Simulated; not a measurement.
# CuO: magnetic states, part 4 of 4

Aim: for CuO, compare magnetic states.

DFT r2SCAN, scalar-relativistic, plane waves, PAW.

## (6) Single point: moments −++−−+++

input.yaml

```yaml
crystal:
  lattice:
    - [3.833939426, 0.0, 5.0580666287]
    - [0.0, 3.423, 0.0]
    - [-5.534060574, 0.0, 5.0580666287]
  atoms:
    - { symbol: Cu, position: [0.125, 0.25, 0.875], spin: -1.0 }
    - { symbol: Cu, position: [0.625, 0.25, 0.375], spin: 1.0 }
    - { symbol: Cu, position: [0.375, 0.75, 0.625], spin: 1.0 }
    - { symbol: Cu, position: [0.875, 0.75, 0.125], spin: -1.0 }
    - { symbol: Cu, position: [0.375, 0.75, 0.125], spin: -1.0 }
    - { symbol: Cu, position: [0.875, 0.75, 0.625], spin: 1.0 }
    - { symbol: Cu, position: [0.125, 0.25, 0.375], spin: 1.0 }
    - { symbol: Cu, position: [0.625, 0.25, 0.875], spin: 1.0 }
    - { symbol: O, position: [0.125, 0.4184, 0.125] }
    - { symbol: O, position: [0.625, 0.4184, 0.625] }
    - { symbol: O, position: [0.375, 0.9184, 0.875] }
    - { symbol: O, position: [0.875, 0.9184, 0.375] }
    - { symbol: O, position: [0.375, 0.5816, 0.375] }
    - { symbol: O, position: [0.875, 0.5816, 0.875] }
    - { symbol: O, position: [0.125, 0.0816, 0.625] }
    - { symbol: O, position: [0.625, 0.0816, 0.125] }
magnetization:
  spin_polarized: true
scf:
  occupations: { method: gaussian, width: 0.02 }
output:
  forces: true
  stress: true
  populations: true
hamiltonian:
  xc: r2scan
kpoints:
  mp_grid: { grid: [3, 6, 3] }
```

On the command line:

```sh
$ dft run input.yaml --threads 4 --pin off --max-ram 12288MiB --backend cpu --events-out ev --progress --plain --runs-dir out
```

Log, cut to the lines that bear on the results:

```text
Warning: RAYON_NUM_THREADS=4 ignored (pool sized by the plan → 4); use --threads N
[...]
Pseudopotentials: kind: paw
Pseudopotential: Cu, paw, valence charge 19, recommended cutoff 500 eV (meta_gga), Cu.paw
Pseudopotential: O, paw, valence charge 6, recommended cutoff 500 eV (meta_gga), O.paw
Functional definition: r2SCAN
[...]
Crystal: 16 atoms, lattice volume = 162.195 Å³
[...]
     2     Cu     17.8996     0.5093
     3     Cu     17.8975    -0.4943
     4     Cu     17.8979    -0.5004
     5     Cu     17.8998     0.5026
     6     Cu     17.8960     0.5087
     7     Cu     17.8780     0.5536
     8      O      6.9801    -0.1898
     9      O      6.9878     0.3664
    10      O      6.9872     0.0250
    11      O      6.9853     0.2089
    12      O      6.9864     0.2045
    13      O      6.9880     0.0194
    14      O      6.9825     0.1995
    15      O      6.9910     0.0049
  spilling = 0.004789 (of n_electrons = 200.000000)
```

It took 2.3 min on 4 threads of Arm Neoverse V2, shared host; peak memory 1.7 GiB.

By site:

| atom | moment in the atom's sphere (μB) | Löwdin electrons |
| --- | --- | --- |
| Cu1 | -0.54 | 17.90 |
| Cu2 | 0.63 | 17.89 |
| Cu3 | 0.59 | 17.90 |
| Cu4 | -0.56 | 17.90 |
| Cu5 | -0.57 | 17.90 |
| Cu6 | 0.58 | 17.90 |
| Cu7 | 0.58 | 17.90 |
| Cu8 | 0.62 | 17.88 |
| O9 | -0.15 | 6.98 |
| O10 | 0.29 | 6.99 |
| O11 | 0.02 | 6.99 |
| O12 | 0.17 | 6.99 |
| O13 | 0.16 | 6.99 |
| O14 | 0.02 | 6.99 |
| O15 | 0.16 | 6.98 |
| O16 | 0.01 | 6.99 |

The Löwdin counts miss 0.96 of the 200 electrons, which the atomic orbitals do not span, so they are no charges.

## (7) Summary of results

The summary covers parts 1 to 4.

| step | k mesh | volume (Å³/atom) | pressure (GPa) | energy above the lowest (meV/atom) | gap on the mesh (eV) | moment (μB/cell) | largest site moment (μB) | time |
| --- | --- | --- | --- | --- | --- | --- | --- | --- |
| 2 | 2×6×2 | 10.14 | -0.9 | 0.0 | 0.89 | 0.00 | 0.58 | 2.2 min |
| 3 | 3×6×3 | 10.14 | -0.8 | 16.2 | 0.35 | 0.00 | 0.55 | 48 s |
| 4 | 3×3×3 | 10.14 | -0.6 | 20.8 | 0.09 | -4.00 | 0.64 | 3.3 min |
| 5 | 2×6×2 | 10.14 | -0.6 | 17.9 | 0.36 | -4.00 | 0.63 | 3.4 min |
| 6 | 3×6×3 | 10.14 | -0.7 | 12.6 | 0.20 | 2.00 | 0.63 | 2.3 min |

In words: Among the states tried with r2SCAN, step 2 (as typed) is lowest, 12.6 meV/atom under the next distinct state, step 6; cells and meshes that differ add noise of their own. Other magnetic orders or occupations could lie lower; they were not searched in full.

These are semilocal Kohn-Sham gaps, which aren't the measured quantity. Such gaps usually fall short of the measured ones.
